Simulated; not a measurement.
# MnNH (doublet): B2PLYP, RPA-PBE over vertical spin and charge gaps, def2-TZVPP

Aim: run MnNH (doublet) with these functionals over vertical spin and charge gaps, and hold them against the top wave-function level at the same points.

The runs use an electronic-structure code, Gaussian basis; def2-TZVPP, all electrons in the functionals, frozen cores in the correlation of double hybrids and RPA.

The runs, in order: B2PLYP, RPA-PBE, at charge 0, doublet; charge 0, quartet; charge 1, singlet; charge 1, triplet.

6 further runs of the same task are left out: 1 for a known fault of the program, 5 set aside as unsound or not needed.

## (1) The system

The geometry is a PBE0/def2-TZVP stationary point (not a proven minimum).

3 atoms, charge 0, spin multiplicity 2.

Atoms are counted from 1 here; the program's logs count them from 0.

Bond lengths: Mn1–N2 1.619 Å, N2–H3 1.017 Å. Angles: Mn1–N2–H3 146.0°.

Coordinates:

```
Mn    0.00000   -0.10333   -1.36986
N     0.00000   -0.20530    0.24622
H     0.00000    0.30863    1.12364
```

No dispersion term is added.

The geometry shown and the zero of energy belong to the point charge 0, doublet. The yardstick, UCCSD(T), and other wave-function levels (R restricted, U unrestricted, valence and pair active spaces) come from earlier runs.

## (2) B2PLYP, charge 0, doublet

in.yaml reads:

```yaml
crystal:
  periodic: [false, false, false]
  atoms:
    - {symbol: Mn, position_ang: [0.000000, -0.103333, -1.369860]}
    - {symbol: N, position_ang: [0.000000, -0.205299, 0.246222]}
    - {symbol: H, position_ang: [0.000000, 0.308632, 1.123638]}
basis:
  gaussian: {orbitals: def2-TZVPP}
magnetization: {spin_polarized: true, initial_magnetization: 1}
hamiltonian: {xc: {name: B2PLYP}}
correlation: {electrons: outside_noble_gas}
```

Run with:

```sh
$ dft run in.yaml --threads 2 --pin off --events-out ev --progress --plain --max-ram 24576MiB --backend cuda --devices 0, --max-vram 18GiB
```

Output:

```text
Functional definition: B2PLYP
  name "B2PLYP"
  cite "Grimme, J. Chem. Phys. 124, 034108 (2006) doi:10.1063/1.2148954"
  cite "Becke, Phys. Rev. A 38, 3098 (1988) doi:10.1103/PhysRevA.38.3098"
  cite "Lee, Yang & Parr, Phys. Rev. B 37, 785 (1988) doi:10.1103/PhysRevB.37.785"
  parameter a = 0.53
  parameter c = 0.27
  exchange = (1 - a)*b88_x + a*exact_x
  correlation = (1 - c)*lyp_c + c*(mp2_os + mp2_ss)
736 factors; integrals over basis functions are off by at most 1.1e-3 eV
mean field evaluation 1: about -32802.1092 eV, gradient 4.4e1 eV
mean field evaluation 2: about -32802.1805 eV, gradient 4.4e1 eV
mean field evaluation 4: about -32799.6380 eV, gradient 5.6e1 eV
mean field evaluation 8: about -32807.8888 eV, gradient 7.3e-1 eV
mean field evaluation 16: about -32808.5877 eV, gradient 2.9e0 eV
mean field evaluation 32: about -32810.6953 eV, gradient 1.6e-4 eV
mean field evaluation 64: about -32810.7336 eV, gradient 1.9e-3 eV
mean field evaluation 96: about -32808.6911 eV, gradient 2.1e0 eV
mean field evaluation 128: about -32809.8776 eV, gradient 1.0e0 eV
mean field evaluation 160: about -32810.7264 eV, gradient 7.2e-3 eV
mean field evaluation 192: about -32810.7335 eV, gradient 1.3e-1 eV
mean field evaluation 224: about -32809.9742 eV, gradient 6.7e0 eV
mean field evaluation 256: about -32810.0066 eV, gradient 4.0e-1 eV
mean field evaluation 288: about -32810.0209 eV, gradient 2.0e-6 eV
mean field evaluation 320: about -32810.6922 eV, gradient 9.9e-1 eV
mean field evaluation 352: about -32810.7169 eV, gradient 2.8e-1 eV
mean field evaluation 384: about -32810.0714 eV, gradient 1.3e-1 eV
mean field evaluation 416: about -32808.3948 eV, gradient 1.6e1 eV
mean field evaluation 448: about -32810.7243 eV, gradient 1.5e-1 eV
mean field evaluation 480: about -32810.7331 eV, gradient 1.9e-2 eV
mean field evaluation 512: about -32810.7330 eV, gradient 4.3e-1 eV
mean field evaluation 544: about -32810.5495 eV, gradient 9.3e-1 eV
mean field evaluation 576: about -32810.7334 eV, gradient 2.5e-1 eV
mean field evaluation 608: about -32810.7335 eV, gradient 2.7e-3 eV
mean field evaluation 640: about -32810.0204 eV, gradient 7.9e-2 eV
mean field -32810.73357652 eV, -1205.7722190231 hartree, gradient 2.2e-6 eV, S^2 3.020322; 21 other end points of the search recorded, 0 dependent functions left out
10 core orbitals not correlated: weight in the atoms' cores, before any rotation towards them, 0.998 or more for the frozen orbitals, at most 0.001 for the correlated occupied ones
reference -32810.73369732 eV, -1205.7722234624 hartree; 7, 6 occupied and 92, 93 virtual orbitals, 736 factors
second order -13.55165732 eV of doubles, -0.00000000 eV of singles
Total energy: -32814.39264480 eV, -1205.9066873020 hartree
```

Wall time 97 s (1 × H100 (card shared with other runs) with 2 threads of AMD EPYC 7R13, shared host); peak host memory 0.78 GiB.

From the report: ⟨S²⟩ of the determinant 3.020 (pure doublet: 0.75). The determinant is far from a pure spin state, so its energy mixes those of several spin states (harmless only where they are near-degenerate, as at dissociation).

## (3) B2PLYP, charge 0, quartet

Changes to in.yaml since step 2:

```diff
@@ -8,3 +8,3 @@
   gaussian: {orbitals: def2-TZVPP}
-magnetization: {spin_polarized: true, initial_magnetization: 1}
+magnetization: {spin_polarized: true, initial_magnetization: 3}
 hamiltonian: {xc: {name: B2PLYP}}
```

Launched as before.

Output:

```text
Functional definition: B2PLYP
  name "B2PLYP"
  cite "Grimme, J. Chem. Phys. 124, 034108 (2006) doi:10.1063/1.2148954"
  cite "Becke, Phys. Rev. A 38, 3098 (1988) doi:10.1103/PhysRevA.38.3098"
  cite "Lee, Yang & Parr, Phys. Rev. B 37, 785 (1988) doi:10.1103/PhysRevB.37.785"
  parameter a = 0.53
  parameter c = 0.27
  exchange = (1 - a)*b88_x + a*exact_x
  correlation = (1 - c)*lyp_c + c*(mp2_os + mp2_ss)
736 factors; integrals over basis functions are off by at most 1.1e-3 eV
mean field evaluation 1: about -32804.2770 eV, gradient 4.2e1 eV
mean field evaluation 2: about -32804.3562 eV, gradient 4.1e1 eV
mean field evaluation 4: about -32810.0327 eV, gradient 8.3e0 eV
mean field evaluation 8: about -32810.5967 eV, gradient 1.4e0 eV
mean field evaluation 16: about -32811.1103 eV, gradient 4.8e-1 eV
mean field evaluation 32: about -32812.4692 eV, gradient 9.2e-5 eV
mean field evaluation 64: about -32812.2189 eV, gradient 6.8e-1 eV
mean field evaluation 96: about -32812.4483 eV, gradient 1.8e0 eV
mean field evaluation 128: about -32812.3356 eV, gradient 2.1e-5 eV
mean field evaluation 160: about -32812.4692 eV, gradient 1.2e-4 eV
mean field evaluation 192: about -32809.5487 eV, gradient 2.1e-4 eV
mean field evaluation 224: about -32811.8698 eV, gradient 3.7e0 eV
mean field evaluation 256: about -32812.4692 eV, gradient 8.2e-5 eV
mean field evaluation 288: about -32808.3113 eV, gradient 1.3e1 eV
mean field evaluation 320: about -32812.4661 eV, gradient 7.9e-2 eV
mean field -32812.46924744 eV, -1205.8360037530 hartree, gradient 1.7e-6 eV, S^2 5.202551; 11 other end points of the search recorded, 0 dependent functions left out
10 core orbitals not correlated: weight in the atoms' cores, before any rotation towards them, 0.997 or more for the frozen orbitals, at most 0.002 for the correlated occupied ones
reference -32812.46936853 eV, -1205.8360082030 hartree; 8, 5 occupied and 91, 94 virtual orbitals, 736 factors
second order -11.82489113 eV of doubles, -0.00000000 eV of singles
Total energy: -32815.66208914 eV, -1205.9533385212 hartree
```

It took 12 s on 1 × H100 (card shared with other runs) with 2 threads of AMD EPYC 7R13, shared host; peak host memory 0.79 GiB.

From the report: ⟨S²⟩ of the determinant 5.203 (pure quartet: 3.75). The determinant is far from a pure spin state, so its energy mixes those of several spin states (harmless only where they are near-degenerate, as at dissociation).

From charge 0, doublet: -122.5 kJ/mol.

## (4) B2PLYP, charge 1, singlet

Changes to in.yaml since step 3:

```diff
@@ -8,3 +8,4 @@
   gaussian: {orbitals: def2-TZVPP}
-magnetization: {spin_polarized: true, initial_magnetization: 3}
+total_charge: 1
+magnetization: {spin_polarized: true, initial_magnetization: 0}
 hamiltonian: {xc: {name: B2PLYP}}
```

Run with:

```sh
$ dft run in.yaml --threads 1 --pin off --events-out ev --progress --plain --max-ram 4096MiB --backend cpu
```

Output:

```text
Functional definition: B2PLYP
  name "B2PLYP"
  cite "Grimme, J. Chem. Phys. 124, 034108 (2006) doi:10.1063/1.2148954"
  cite "Becke, Phys. Rev. A 38, 3098 (1988) doi:10.1103/PhysRevA.38.3098"
  cite "Lee, Yang & Parr, Phys. Rev. B 37, 785 (1988) doi:10.1103/PhysRevB.37.785"
  parameter a = 0.53
  parameter c = 0.27
  exchange = (1 - a)*b88_x + a*exact_x
  correlation = (1 - c)*lyp_c + c*(mp2_os + mp2_ss)
736 factors; integrals over basis functions are off by at most 1.1e-3 eV
mean field evaluation 1: about -32790.5315 eV, gradient 6.2e1 eV
mean field evaluation 2: about -32790.6248 eV, gradient 6.2e1 eV
mean field evaluation 4: about -32787.0265 eV, gradient 7.0e1 eV
mean field evaluation 8: about -32800.2030 eV, gradient 8.8e-1 eV
mean field evaluation 16: about -32800.2427 eV, gradient 1.7e-1 eV
mean field evaluation 32: about -32803.4428 eV, gradient 4.9e-1 eV
mean field evaluation 64: about -32803.5401 eV, gradient 3.4e-2 eV
mean field evaluation 96: about -32803.0643 eV, gradient 5.4e-1 eV
mean field evaluation 128: about -32803.1675 eV, gradient 9.1e-1 eV
mean field evaluation 160: about -32767.6218 eV, gradient 1.1e2 eV
mean field evaluation 192: about -32803.5400 eV, gradient 8.8e-2 eV
mean field evaluation 224: about -32800.3083 eV, gradient 8.7e0 eV
mean field evaluation 256: about -32797.3232 eV, gradient 2.5e1 eV
mean field evaluation 288: about -32803.5397 eV, gradient 2.5e-1 eV
mean field evaluation 320: about -32803.2348 eV, gradient 1.7e0 eV
mean field evaluation 352: about -32803.4403 eV, gradient 1.2e-1 eV
mean field evaluation 384: about -32803.5259 eV, gradient 7.4e-2 eV
mean field evaluation 416: about -32803.4705 eV, gradient 4.9e0 eV
mean field evaluation 448: about -32803.4652 eV, gradient 3.5e-1 eV
mean field evaluation 480: about -32802.0397 eV, gradient 6.3e0 eV
mean field evaluation 512: about -32803.5401 eV, gradient 8.7e-2 eV
mean field evaluation 544: about -32803.3820 eV, gradient 4.6e-1 eV
mean field evaluation 576: about -32784.6755 eV, gradient 4.6e1 eV
mean field -32803.54282713 eV, -1205.5079638570 hartree, gradient 2.1e-6 eV, S^2 2.566423; 19 other end points of the search recorded, 0 dependent functions left out
10 core orbitals not correlated: weight in the atoms' cores, before any rotation towards them, 0.998 or more for the frozen orbitals, at most 0.001 for the correlated occupied ones
reference -32803.54294155 eV, -1205.5079680619 hartree; 6, 6 occupied and 93, 93 virtual orbitals, 736 factors
second order -12.92986655 eV of doubles, -0.00000000 eV of singles
Total energy: -32807.03400552 eV, -1205.6362622965 hartree
```

It took 2.4 min on 1 thread of AMD EPYC 7R13, shared host; peak memory 0.32 GiB.

From the report: ⟨S²⟩ of the determinant 2.566 (pure singlet: 0.00). The determinant is far from a pure spin state, so its energy mixes those of several spin states (harmless only where they are near-degenerate, as at dissociation).

From charge 0, doublet: +710.0 kJ/mol.

## (5) B2PLYP, charge 1, triplet

Changes to in.yaml since step 4:

```diff
@@ -9,3 +9,3 @@
 total_charge: 1
-magnetization: {spin_polarized: true, initial_magnetization: 0}
+magnetization: {spin_polarized: true, initial_magnetization: 2}
 hamiltonian: {xc: {name: B2PLYP}}
```

Run with:

```sh
$ dft run in.yaml --threads 2 --pin off --events-out ev --progress --plain --max-ram 24576MiB --backend cuda --devices 0, --max-vram 18GiB
```

Output:

```text
Functional definition: B2PLYP
  name "B2PLYP"
  cite "Grimme, J. Chem. Phys. 124, 034108 (2006) doi:10.1063/1.2148954"
  cite "Becke, Phys. Rev. A 38, 3098 (1988) doi:10.1103/PhysRevA.38.3098"
  cite "Lee, Yang & Parr, Phys. Rev. B 37, 785 (1988) doi:10.1103/PhysRevB.37.785"
  parameter a = 0.53
  parameter c = 0.27
  exchange = (1 - a)*b88_x + a*exact_x
  correlation = (1 - c)*lyp_c + c*(mp2_os + mp2_ss)
736 factors; integrals over basis functions are off by at most 1.1e-3 eV
mean field evaluation 1: about -32793.7522 eV, gradient 5.7e1 eV
mean field evaluation 2: about -32793.8505 eV, gradient 5.7e1 eV
mean field evaluation 4: about -32798.8366 eV, gradient 3.8e1 eV
mean field evaluation 8: about -32802.9275 eV, gradient 1.5e0 eV
mean field evaluation 16: about -32804.3125 eV, gradient 3.6e-1 eV
mean field evaluation 32: about -32804.4218 eV, gradient 1.8e-1 eV
mean field evaluation 64: about -32757.0791 eV, gradient 1.2e2 eV
mean field evaluation 96: about -32804.5339 eV, gradient 7.5e-3 eV
mean field evaluation 128: about -32804.4738 eV, gradient 7.0e-1 eV
mean field evaluation 160: about -32804.5339 eV, gradient 2.0e-3 eV
mean field evaluation 192: about -32803.2913 eV, gradient 6.6e-1 eV
mean field evaluation 224: about -32803.3342 eV, gradient 7.9e-1 eV
mean field evaluation 256: about -32803.4790 eV, gradient 1.8e0 eV
mean field evaluation 288: about -32804.5252 eV, gradient 3.2e-1 eV
mean field evaluation 320: about -32804.5339 eV, gradient 3.9e-4 eV
mean field evaluation 352: about -32798.6543 eV, gradient 1.8e1 eV
mean field evaluation 384: about -32803.5862 eV, gradient 6.7e-1 eV
mean field evaluation 416: about -32802.2851 eV, gradient 9.5e-1 eV
mean field evaluation 448: about -32803.5657 eV, gradient 1.6e-1 eV
mean field evaluation 480: about -32804.5230 eV, gradient 4.2e-1 eV
mean field evaluation 512: about -32804.5276 eV, gradient 1.5e-1 eV
mean field evaluation 544: about -32803.5601 eV, gradient 6.8e-1 eV
mean field -32804.53391030 eV, -1205.5443854918 hartree, gradient 5.4e-6 eV, S^2 3.691460; 19 other end points of the search recorded, 0 dependent functions left out
10 core orbitals not correlated: weight in the atoms' cores, before any rotation towards them, 0.997 or more for the frozen orbitals, at most 0.002 for the correlated occupied ones
reference -32804.53403302 eV, -1205.5443900015 hartree; 7, 5 occupied and 92, 94 virtual orbitals, 736 factors
second order -12.34926961 eV of doubles, -0.00000000 eV of singles
Total energy: -32807.86833581 eV, -1205.6669233691 hartree
```

It took 2.2 min on 1 × H100 (card shared with other runs) with 2 threads of AMD EPYC 7R13, shared host; peak host memory 0.79 GiB.

From the report: ⟨S²⟩ of the determinant 3.691 (pure triplet: 2.00). The determinant is far from a pure spin state, so its energy mixes those of several spin states (harmless only where they are near-degenerate, as at dissociation).

From charge 0, doublet: +629.5 kJ/mol.

[end of part 1 of 2]
